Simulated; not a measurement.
**Ba3Ti2O7: a relaxation**

The task: find the equilibrium cell of Ba3Ti2O7.

Method: DFT r2SCAN, scalar-relativistic, plane waves, PAW.

### 1 The structure to begin with

The structure is orthorhombic, space group Fmm2 (No. 42). Conventional cell: a = 5.745 Å, b = 21.459 Å, c = 5.767 Å, α = 90.00°, β = 90.00°, γ = 90.00°. Ba (site symmetry m) is surrounded by 9 O at 2.77 to 2.94 Å. Around Ba (site symmetry mm2) lie 12 O at 2.82 to 2.95 Å. Ti (site symmetry m) is surrounded by 6 O at 1.90 to 2.18 Å. O (site symmetry mm2) is surrounded by 2 Ti at 2.04 Å and 4 Ba at 2.82 to 2.95 Å.

Structure file:

```cif
data_structure
_symmetry_space_group_name_H-M 'Fmm2'
_symmetry_Int_Tables_number 42
_cell_length_a 5.7454
_cell_length_b 21.4591
_cell_length_c 5.7671
_cell_angle_alpha 90.000
_cell_angle_beta 90.000
_cell_angle_gamma 90.000
_cell_volume 711.04
loop_
_atom_site_label
_atom_site_type_symbol
_atom_site_symmetry_multiplicity
_atom_site_Wyckoff_symbol
_atom_site_fract_x
_atom_site_fract_y
_atom_site_fract_z
_atom_site_occupancy
Ba1 Ba 8 c 0.00000 0.31724 0.24515 1
Ba2 Ba 4 a 0.50000 0.00000 0.24348 1
Ti1 Ti 8 c 0.00000 0.40517 0.72957 1
O1 O 8 c 0.00000 0.31427 0.75442 1
O2 O 16 e 0.74446 0.40590 0.00787 1
O3 O 4 a 0.50000 0.00000 0.75535 1
```

The structure comes from the Materials Project (structure only).

### 2 A first look at the start

input.yaml reads:

```yaml
crystal:
  lattice:
    - [0.0, 10.729549, 2.883554]
    - [2.872714, 0.0, 2.883554]
    - [2.872714, 10.729549, 0.0]
  atoms:
    - { symbol: Ba, position: [0.562391, 0.927907, 0.072093] }
    - { symbol: Ba, position: [0.743482, 0.743482, 0.256518] }
    - { symbol: Ba, position: [0.927907, 0.562391, 0.437609] }
    - { symbol: Ti, position: [0.134738, 0.3244, 0.6756], spin: 1.0 }
    - { symbol: Ti, position: [0.3244, 0.134738, 0.865262], spin: 1.0 }
    - { symbol: O, position: [0.068688, 0.440148, 0.559852] }
    - { symbol: O, position: [0.669316, 0.346433, 0.142483] }
    - { symbol: O, position: [0.346433, 0.669316, 0.841768] }
    - { symbol: O, position: [0.857517, 0.158232, 0.330684] }
    - { symbol: O, position: [0.158232, 0.857517, 0.653567] }
    - { symbol: O, position: [0.255351, 0.255351, 0.744649] }
    - { symbol: O, position: [0.440148, 0.068688, 0.931312] }
basis:
  ecutwfc: 500
kpoints:
  mp_grid: { grid: [4, 4, 4] }
hamiltonian:
  xc: r2scan
scf:
  occupations: { method: gaussian, width: 0.1 }
  lower_state_search: "off"
output:
  forces: true
  stress: true
  eigenvalues: true
  populations: true
magnetization:
  spin_polarized: true
```

On the command line:

```console
$ dft run input.yaml --threads 2 --pin off --max-ram 5120MiB --backend cpu --events-out ev --progress --plain --runs-dir out
```

The log of the run, cut to the lines that bear on the results:

```text
Warning: RAYON_NUM_THREADS=2 ignored (pool sized by the plan → 2); use --threads N
[...]
Pseudopotentials: kind: paw
Pseudopotential: Ba, paw, valence charge 10, recommended cutoff 500 eV (meta_gga), Ba.paw
Pseudopotential: Ti, paw, valence charge 12, recommended cutoff 500 eV (meta_gga), Ti.paw
Pseudopotential: O, paw, valence charge 6, recommended cutoff 500 eV (meta_gga), O.paw
Functional definition: r2SCAN
[...]
Crystal: 12 atoms, lattice volume = 177.759 Å³
Basis set: ecut = 500 eV, 4531 PW (Γ), FFT grids on a1−a3, a2, a3, exchange–correlation on 120×120×360 points (64 copies of the dense FFT grid, shifted against one another)
Bands: 61, of which v1, the nominal top of the filled ones, is band 48 counted from 1 (47 counted from 0)
Symmetry: 4 space group operations
Space group: Fmm2 (ITA 42), of the structure as read, at distance tolerance 5.6e-5 Å
Magnetic group: BNS 42.219 (UNI 317), of the structure as read, at distance tolerance 5.6e-5 Å
k-points: 18 of 64 (time reversal used)
[...]
Starting moments: Σ|m| = 2 μB on 2 of 12 sites
[...]
SCF iter   1: F=-26896.700919 eV  HF=-26904.550574 eV  |F-HF|=7.85e0  |Δ(HF+E_count)|=         —  Δρ=4.87e-2 (↑4.87e-2 ↓2.59e-2)  dr2=1.16e1  dr2_τ=1.36e-1  dr2_m=1.14e0  M=0.000 μB ∫|m|=0.489 μB  β_m=0.30  ethr=3.10e-3  ⟨swp⟩=9.7  Hψ=11686  notcnv=0  defer=6
[...]
spin=Collinear: Resta preconditioning applied to the charge; magnetization (m = ρ↑ − ρ↓) channel mixes plain (no charge-response kernel on spin).
[...]
WARN: the starting moments were not kept: the SCF closed with an absolute magnetisation of 1.4e-5 μB, where they sum to 2 μB in size (2 sites). That is at most 0.1 of that sum. Measured as dr2_m measures the in/out step, that magnetisation stands 2.6e-11 eV from none, at or under the [...]
this state was not tested for a lower state beside it, because the mixer in use, unlike msr1, does not test its closes by its own steps (another_mixer; see scf.mixing.algorithm and scf.lower_state_search)
SCF converged after 18 iterations
Magnetization: 0.0000 μB (48.0000 up, 48.0000 down)
Absolute magnetization: 0.0000 μB (∫|ρ↑−ρ↓|, with the PAW one-centre terms)
Spin contamination: 0.0000 ħ² per cell (⟨S²⟩ above its minimum at these occupations)
[...]
Free energy (F): -26903.956370 eV
[...]
E sigma→0 (E₀):  -26903.956370 eV
Fermi energy:    10.349897 eV
[...]
--- Forces (eV/Å), atoms counted from 1 ---
  atom   1  Ba     0.00000000     0.02848608    -0.06855636
  atom   2  Ba     0.00000000     0.00000000    -0.07577227
  atom   3  Ba     0.00000000    -0.02848608    -0.06855636
  atom   4  Ti     0.00000000     0.01201148    -0.19146632
  atom   5  Ti     0.00000000    -0.01201148    -0.19146632
  atom   6  O      0.00000000     0.19399815     0.03786571
  atom   7  O     -0.07839848    -0.05139579     0.12078884
  atom   8  O      0.07839848     0.05139579     0.12078884
[...]
--- Stress (GPa, compression-positive) ---
       -3.499465       0.000000       0.000000
        0.000000      -3.813181       0.000000
        0.000000       0.000000      -3.567583
  P = ⅓ Tr σ = -3.6267 GPa (-36.267 kbar)
--- Band table (eV; the first three rows and the last of 36) ---
[...]
--- Löwdin populations: 12 sites ---
  site symbol       q [e]    m [muB]
     0     Ba      8.2333     0.0000
     1     Ba      8.2224    -0.0000
     2     Ba      8.2333     0.0000
     3     Ti     10.7085     0.0000
     4     Ti     10.7085     0.0000
     5      O      7.0877    -0.0000
     6      O      6.9358     0.0000
     7      O      6.9358     0.0000
     8      O      6.9358     0.0000
     9      O      6.9358     0.0000
    10      O      6.9637     0.0000
    11      O      7.0877    -0.0000
  spilling = 0.010538 (of n_electrons = 96.000000)
```

Wall time 72 s (2 threads of Oxide Virtual Turin-like (Zen 5), shared host); peak memory 0.99 GiB.

Site by site:

| atom | Löwdin electrons |
| --- | --- |
| Ba1 | 8.23 |
| Ba2 | 8.22 |
| Ba3 | 8.23 |
| Ti4 | 10.71 |
| Ti5 | 10.71 |
| O6 | 7.09 |
| O7 | 6.94 |
| O8 | 6.94 |
| O9 | 6.94 |
| O10 | 6.94 |
| O11 | 6.96 |
| O12 | 7.09 |

The Löwdin counts miss 1.01 of the 96 electrons, which the atomic orbitals do not span, so they are no charges.

The probe gives pressure -3.6 GPa, largest force 0.20 eV/Å, gap on this mesh 2.69 eV. The gap decides the next run's mesh: 6×6×6 points and a smearing of 0.02 eV.

### 3 Full relaxation

input.yaml, as its differences from that of step 2:

```diff
@@ -9,4 +9,4 @@
     - { symbol: Ba, position: [0.927907, 0.562391, 0.437609] }
-    - { symbol: Ti, position: [0.134738, 0.3244, 0.6756], spin: 1.0 }
-    - { symbol: Ti, position: [0.3244, 0.134738, 0.865262], spin: 1.0 }
+    - { symbol: Ti, position: [0.134738, 0.3244, 0.6756] }
+    - { symbol: Ti, position: [0.3244, 0.134738, 0.865262] }
     - { symbol: O, position: [0.068688, 0.440148, 0.559852] }
@@ -21,3 +21,3 @@
 kpoints:
-  mp_grid: { grid: [4, 4, 4] }
+  mp_grid: { grid: [6, 6, 6] }
 hamiltonian:
@@ -25,4 +25,3 @@
 scf:
-  occupations: { method: gaussian, width: 0.1 }
-  lower_state_search: "off"
+  occupations: { method: gaussian, width: 0.02 }
 output:
@@ -31,4 +30,6 @@
   eigenvalues: true
-  populations: true
-magnetization:
-  spin_polarized: true
+relax:
+  adjacent_minimum: "off"
+  f_tol: 0.005
+  max_steps: 80
+  cell: { stress_tol: 0.05 }
```

On the command line:

```console
$ dft run input.yaml --threads 2 --pin off --max-ram 5120MiB --backend cpu --events-out ev --progress --plain --runs-dir out
```

The log of the run:

```text
Warning: RAYON_NUM_THREADS=2 ignored (pool sized by the plan → 2); use --threads N
basis.fft_grid_basis auto: the FFT boxes are laid along the combinations [[1, 0, -1], [0, 1, 0], [0, 0, 1]] of the cell's own vectors, 4.070, 4.070 and 11.107 Å long. The dense box has 30×30×90 points. Along the cell's own vectors, as sized, it would have 90×30×90, 3.00 times as many. basis.fft_grid_basis: typed keeps the cell's own vectors: state it where this run's energies or levels are differenced outside the engine with another run's, or held beside a run that keeps those vectors.
Engine: dft, x86_64-unknown-linux-gnu
[... 5 set-up lines as earlier in the session ...]
  parameter k0 = 0.174
  parameter k1 = 0.065
  parameter a1 = 4.9479
  exchange = r2scan_x(k0 = k0, k1 = k1, a1 = a1)
  correlation = r2scan_c
Crystal: 12 atoms, lattice volume = 177.759 Å³
Basis set: ecut = 500 eV, 4531 PW (Γ), FFT grids on a1−a3, a2, a3, exchange–correlation on 120×120×360 points (64 copies of the dense FFT grid, shifted against one another)
Bands: 60, of which v1, the nominal top of the filled ones, is band 48 counted from 1 (47 counted from 0)
[... 2 set-up lines as earlier in the session ...]
k-points: 46 of 216 (time reversal used)
Non-local potential: Ba, projectors of the file, l = 0: 3, l = 1: 2, l = 2: 2, l = 3: 2
Non-local potential: Ti, projectors of the file, l = 0: 3, l = 1: 2, l = 2: 3, l = 3: 1
Non-local potential: O, projectors of the file, l = 0: 2, l = 1: 2, l = 2: 1
PAW form: soft (Blöchl's): semilocal exchange-correlation on the pseudo side does not see the compensation charge
PAW frozen core: Ba, regenerated for the run's functional (the file was generated under x = pbe(κ = 0.804, μ = 0.2195149727645171), c = pbe(β = 0.06672455060314922))
PAW frozen core: Ti, regenerated for the run's functional (the file was generated under x = pbe(κ = 0.804, μ = 0.2195149727645171), c = pbe(β = 0.06672455060314922))
PAW frozen core: O, regenerated for the run's functional (the file was generated under x = pbe(κ = 0.804, μ = 0.2195149727645171), c = pbe(β = 0.06672455060314922))
PAW one-centre angular grid: Ba, 302 points (default); XC on 160 Gauss nodes
PAW one-centre angular grid: Ti, 590 points (default); XC on 160 Gauss nodes
PAW one-centre angular grid: O, 302 points (default); XC on 160 Gauss nodes
Initial density: superposition of atomic densities (neutral atoms: chi_scale 0, normalization atom), corrected by the library's trained network
Initial wavefunctions: pseudopotential atomic-orbital guess
Functional: x = r2scan, c = r2scan; τ floored in thin density (d = 2e-4 eV/Å³)
SCF iter   1: F=—  HF=-26903.703457 eV  |F-HF|=—  |Δ(HF+E_count)|=         —  Δρ=1.90e-2  dr2=8.37e-1  dr2_τ=5.17e-1  ethr=1.77e-3  ⟨swp⟩=7.7  Hψ=12442  notcnv=0  defer=1
preconditioner: auto → Resta (q_TF=auto, 2.462 Å⁻¹)  ε∞=4.9  [insulator: Δε(μ)=3.191 eV  Ē_g=12.093 eV  σ=0.020 eV  W_gap=1.00  n_scr=44 (ndim 8)  ℏωp=24.0 eV  f_vac=0.018  D(μ)=0.00/eV (n_scr^D=0)  ε∞_Penn≈4.9]
SCF iter   2: F=—  HF=-26903.985618 eV  |F-HF|=—  |Δ(HF+E_count)|=   2.82e-1  Δρ=1.05e-2  dr2=1.35e-1  dr2_τ=4.68e-2  ethr=8.72e-4  ⟨swp⟩=3.0  Hψ=5806  notcnv=0  defer=258
SCF iter   3: F=—  HF=-26903.967317 eV  |F-HF|=—  |Δ(HF+E_count)|=   1.83e-2  Δρ=3.40e-3  dr2=1.58e-2  dr2_τ=1.03e-3  ethr=1.41e-4  ⟨swp⟩=2.9  Hψ=3916  notcnv=0  defer=258
SCF iter   4: F=—  HF=-26903.964669 eV  |F-HF|=—  |Δ(HF+E_count)|=   2.65e-3  Δρ=1.43e-3  dr2=2.89e-3  dr2_τ=3.69e-4  ethr=1.65e-5  ⟨swp⟩=2.0  Hψ=4346  notcnv=0  defer=258
SCF iter   5: F=—  HF=-26903.964302 eV  |F-HF|=—  |Δ(HF+E_count)|=   3.67e-4  Δρ=3.89e-4  dr2=2.28e-4  dr2_τ=2.26e-5  ethr=3.01e-6  ⟨swp⟩=2.0  Hψ=3931  notcnv=0  defer=258
SCF iter   6: F=—  HF=-26903.964303 eV  |F-HF|=—  |Δ(HF+E_count)|=   3.16e-7  Δρ=1.60e-4  dr2=4.17e-5  dr2_τ=6.46e-6  ethr=2.38e-7  ⟨swp⟩=2.0  Hψ=4173  notcnv=0  defer=258
SCF iter   7: F=—  HF=-26903.964243 eV  |F-HF|=—  |Δ(HF+E_count)|=   5.98e-5  Δρ=6.13e-5  dr2=7.62e-6  dr2_τ=3.21e-7  ethr=4.34e-8  ⟨swp⟩=2.0  Hψ=4210  notcnv=0  defer=258
SCF iter   8: F=—  HF=-26903.964243 eV  |F-HF|=—  |Δ(HF+E_count)|=   6.11e-8  Δρ=1.31e-5  dr2=2.93e-7  dr2_τ=3.40e-8  ethr=7.94e-9  ⟨swp⟩=2.0  Hψ=3948  notcnv=0  defer=258
SCF iter   9: F=—  HF=-26903.964243 eV  |F-HF|=—  |Δ(HF+E_count)|=   3.15e-8  Δρ=8.11e-6  dr2=1.23e-7  dr2_τ=1.11e-8  ethr=1.04e-10  ⟨swp⟩=11.6  Hψ=13134  notcnv=0
SCF iter  10: F=-26903.964243 eV  HF=-26903.964243 eV  |F-HF|=4.58e-10  |Δ(HF+E_count)|=   1.80e-8  Δρ=1.19e-6  dr2=2.83e-9  dr2_τ=1.79e-10  ethr=1.04e-10  ⟨swp⟩=4.2  Hψ=8582  notcnv=0
SCF 1 converged in 10 iterations: F = -26903.964243 eV  dr2 = 2.83e-9
relax step   1: F+E_penalty+E_count = -26903.96424298 eV  Δ(F+E_penalty+E_count) = +0.000e0 eV  max|allowed force component| = 1.933e-1 eV/Å  Δτ_max = 0.0000 Å  P = -3.633 GPa  Ω = 177.759 Å³  (10 SCF iters, dr2 threshold 1.00e-7 eV, accepted)
[... 14 lines left out ...]
relax step   2: F+E_penalty+E_count = -26903.90633857 eV  Δ(F+E_penalty+E_count) = +5.790e-2 eV  max|allowed force component| = 6.334e-1 eV/Å  Δτ_max = 0.0971 Å  P = +3.212 GPa  Ω = 168.259 Å³  energy of the carried Pulay correction = +3.156e-3 eV  (7 SCF iters, dr2 threshold 1.20e-6 eV, rejected (line search))
[... 16 lines left out ...]
relax step   3: F+E_penalty+E_count = -26904.01985782 eV  Δ(F+E_penalty+E_count) = -5.561e-2 eV  max|allowed force component| = 1.292e-1 eV/Å  Δτ_max = 0.0309 Å  P = -0.552 GPa  Ω = 173.294 Å³  energy of the carried Pulay correction = +1.462e-3 eV  (11 SCF iters, accepted)
[... 12 lines left out ...]
relax step   4: F+E_penalty+E_count = -26904.02153379 eV  Δ(F+E_penalty+E_count) = -1.676e-3 eV  max|allowed force component| = 1.089e-1 eV/Å  Δτ_max = 0.0218 Å  P = +0.241 GPa  Ω = 172.515 Å³  energy of the carried Pulay correction = +1.721e-3 eV  (7 SCF iters, dr2 threshold 1.04e-6 eV, accepted)
[... 11 lines left out ...]
relax step   5: F+E_penalty+E_count = -26904.02339251 eV  Δ(F+E_penalty+E_count) = -1.859e-3 eV  max|allowed force component| = 3.046e-3 eV/Å  Δτ_max = 0.0083 Å  P = +0.005 GPa  Ω = 172.786 Å³  energy of the carried Pulay correction = +1.631e-3 eV  (6 SCF iters, dr2 threshold 7.42e-7 eV, accepted)
[... 12 lines left out ...]
relax step   6: F+E_penalty+E_count = -26904.02164923 eV  Δ(F+E_penalty+E_count) = +1.743e-3 eV  max|allowed force component| = 3.076e-3 eV/Å  Δτ_max = 0.0000 Å  P = +0.012 GPa  Ω = 172.786 Å³  stress off target by 2.18e-2 GPa  SCF on the basis re-selected at this cell (its energy is not comparable with the rows above)  (7 SCF iters)
basis re-selected at this cell: Δ(F+E_penalty+E_count) = +1.743e-3 eV, ΔP = +0.008 GPa vs the last step (what re-selecting the basis moved, of the pressure what is left beyond the Pulay correction that the steps carried, after the strain that the cell walked since its last selection, with what the two solves' SCF thresholds leave and, on support functions, any second-order correction that the steps lacked; it is no measure of the basis error at this ecutwfc). The dense FFT grid was sized anew with the basis: this SCF ran on 30×30×81 points, the steps before it on 30×30×90, so part of this shift can come from that change (see relax.cell in the input reference). This SCF's stress stands 2.18e-2 GPa from its target on what of the cell is left free (relax.cell.stress_tol is 5.00e-2 GPa) and its largest allowed force component is 3.08e-3 eV/Å (relax.f_tol is 5.00e-3 eV/Å): within both
SCF converged after 7 iterations
Free energy (F): -26904.021649 eV
Harris-Foulkes:  -26904.021649 eV  (|F-HF|=3.64e-11)
Internal energy: -26904.021649 eV  (E = F + TS)
E sigma→0 (E₀):  -26904.021649 eV
Fermi energy:    10.744387 eV
--- Per-component energies (eV) ---
  E_band       = -397.631326
  E_kinetic    = 2295.179918
  E_local      = -5941.959721  (includes V_loc(G=0)·N_el)
  E_nonlocal   = 502.486909
  E_hartree    = 2419.112208
  E_xc         = -1183.507822
  E_vxc        = -1465.451695  (∫ρ·V_xc dr)
  E_paw        = -18981.534622  (= ΣΔE_a)
  E_vpaw       = -714.109082  (= ΣTr[D̂ρ^β])
  E_aug_tail   = 0.007346  (compensation charges beyond the density's cutoff)
  E_vtau       = 87.989994  (kinetic-family band-sum trace: ∫τ·v_τ [+ j·A + Jᵃ·Aᵃ] dr)
  E_ewald      = -6013.286612
  E_core_change = -0.519253  (= ΣΔE_core)
  E_smearing   = -0.000000  (= −TS)
  E_closure    = -0.000000  (closes the sum)
  Σ components = -26904.021649   (vs F -26904.021649, Δ=0.00e0)
--- Forces (eV/Å), atoms counted from 1 ---
  atom   1  Ba     0.00000000     0.00003429     0.00231636
  atom   2  Ba     0.00000000     0.00000000    -0.00307732
  atom   3  Ba     0.00000000    -0.00003429     0.00231636
  atom   4  Ti     0.00000000     0.00044848     0.00157402
  atom   5  Ti     0.00000000    -0.00044848     0.00157402
  atom   6  O      0.00000000    -0.00105430     0.00013392
  atom   7  O      0.00180115    -0.00100559    -0.00165769
  atom   8  O     -0.00180115     0.00100559    -0.00165769
  atom   9  O      0.00180115     0.00100559    -0.00165769
  atom  10  O     -0.00180115    -0.00100559    -0.00165769
  atom  11  O      0.00000000     0.00000000     0.00164922
  atom  12  O      0.00000000     0.00105430     0.00013392
  max |Σ_I F_I| component: 1.03e-5 eV/Å
--- Stress (GPa, compression-positive) ---
        0.021841       0.000000       0.000000
        0.000000       0.002299       0.000000
        0.000000       0.000000       0.013147
  P = ⅓ Tr σ = 0.0124 GPa (0.124 kbar)
--- Band table (eV; the first three rows and the last of 46) ---
  k-point 0: bands = ["-49.0899", "-49.0895", "-24.3077", "-24.3067", "-24.3032", "-24.3021", "-24.2452", "-24.2202", "-16.5490", "-16.4062", "-15.8650", "-8.6034", "-8.4357", "-7.8391", "-7.8248", "-7.4523", "-7.2122", "-7.0373", "-1.4634", "-1.3089", "-1.3047", "-1.0620", "-1.0614", "-0.8803", "-0.5873", "-0.5822", "-0.5495", "6.1783", "6.7358", "6.7900", "6.9768", "6.9780", "7.3052", "7.3876", "7.4551", "7.6200", "7.7604", "7.9809", "8.0212", "8.0608", "8.0951", "8.1988", "8.2462", "8.6773", "8.7772", "9.1056", "9.1184", "9.1409", "12.1337", "12.1731", "12.4494", "12.5214", "13.2397", "13.3512", "13.7047", "14.0827", "14.1038", "14.6147", "15.1187", "15.2513"]
[... 3 lines left out ...]
--- Relaxed structure (5 steps of the walk, 4 accepted, 1 SCFs on fresh bases) ---
  F+E_penalty+E_count = -26904.02164923 eV   max|allowed force component| = 3.076e-3 eV/Å   (the final SCF, on the basis selected at the relaxed cell)
  cell:  # Å, volume = 172.7864 Å³
    - [0.0, 10.619524430746687, 2.8565949872325977]
    - [2.847906440707569, 0.0, 2.8565949872325977]
    - [2.847906440707569, 10.619524430746687, 0.0]
  atoms:
    - { symbol: Ba, position: [0.5595839961927642, 0.9266398400134899, 0.07336015998651024] }
    - { symbol: Ba, position: [0.7420197299639318, 0.7420197299639318, 0.25798027003606816] }
    - { symbol: Ba, position: [0.92663984001349, 0.5595839961927641, 0.4404160038072359] }
    - { symbol: Ti, position: [0.13511140437814279, 0.3250330212602663, 0.6749669787397337] }
    - { symbol: Ti, position: [0.32503302126026623, 0.13511140437814284, 0.864888595621857] }
    - { symbol: O, position: [0.07003955531604567, 0.4422717207171474, 0.5577282792828526] }
    - { symbol: O, position: [0.6683777576302825, 0.34727276618258524, 0.1426625646867492] }
    - { symbol: O, position: [0.3472727661825855, 0.6683777576302822, 0.8416869115003829] }
    - { symbol: O, position: [0.8573374353132508, 0.15831308849961667, 0.3316222423697177] }
    - { symbol: O, position: [0.15831308849961695, 0.8573374353132506, 0.6527272338174147] }
    - { symbol: O, position: [0.2566026845324766, 0.2566026845324766, 0.7433973154675234] }
    - { symbol: O, position: [0.44227172071714754, 0.0700395553160455, 0.9299604446839544] }
```

Wall time 2.9 min (2 threads of Oxide Virtual Turin-like (Zen 5), shared host); peak memory 1.1 GiB.

Step by step:

| step | energy from step 1 (eV/cell) | largest force component (eV/Å) | pressure (GPa) | volume (Å³) |
| --- | --- | --- | --- | --- |
| 1 | 0.0000 | 0.1933 | -3.63 | 177.76 |
| 2 | 0.0579 | 0.6334 | 3.21 | 168.26 |
| 3 | -0.0556 | 0.1292 | -0.55 | 173.29 |
| 4 | -0.0573 | 0.1090 | 0.24 | 172.52 |
| 5 | -0.0592 | 0.0030 | 0.00 | 172.79 |
| 6 | -0.0574 | 0.0031 | 0.01 | 172.79 |

Step 1 is the start. Step 6 repeats the geometry before it on a plane-wave basis chosen anew for that cell, so its energy need not be comparable with the rows above. Step 2 was tried and not accepted.

|  | before | after | change |
| --- | --- | --- | --- |
| a (Å) | 11.110 | 10.997 | -1.0 % |
| b (Å) | 4.070 | 4.034 | -0.9 % |
| c (Å) | 11.107 | 10.995 | -1.0 % |
| α (°) | 79.48 | 79.46 | 0.0 % |
| β (°) | 21.11 | 21.14 | +0.1 % |
| volume (Å³/atom) | 14.81 | 14.40 | -2.8 % |
| shortest distance (Å) | 1.899 | 1.887 | -0.7 % |
| space group (0.01 Å) | Fmm2 | Fmm2 | same |

Forces and stress were held to the start's 4 operations: a distortion of lower symmetry was not tested.

### 4 Outcome

| quantity | value |
| --- | --- |
| relaxed cell (conventional) | a = 5.696 Å, b = 21.239 Å, c = 5.713 Å, α = 90.00°, β = 90.00°, γ = 90.00° |
| space group (0.01 Å) | Fmm2 (No. 42) |
| volume | 14.40 Å³/atom |
| formation energy (elements from runs with the same settings, not shown) | -3.34 eV/atom |
| gap on the mesh | 2.77 eV |

**Reading.** The cell shrank by 2.8 % in volume on relaxing.

The gaps are Kohn-Sham values of a semilocal functional, not quasiparticle or optical gaps. Such gaps usually fall short of the measured ones.
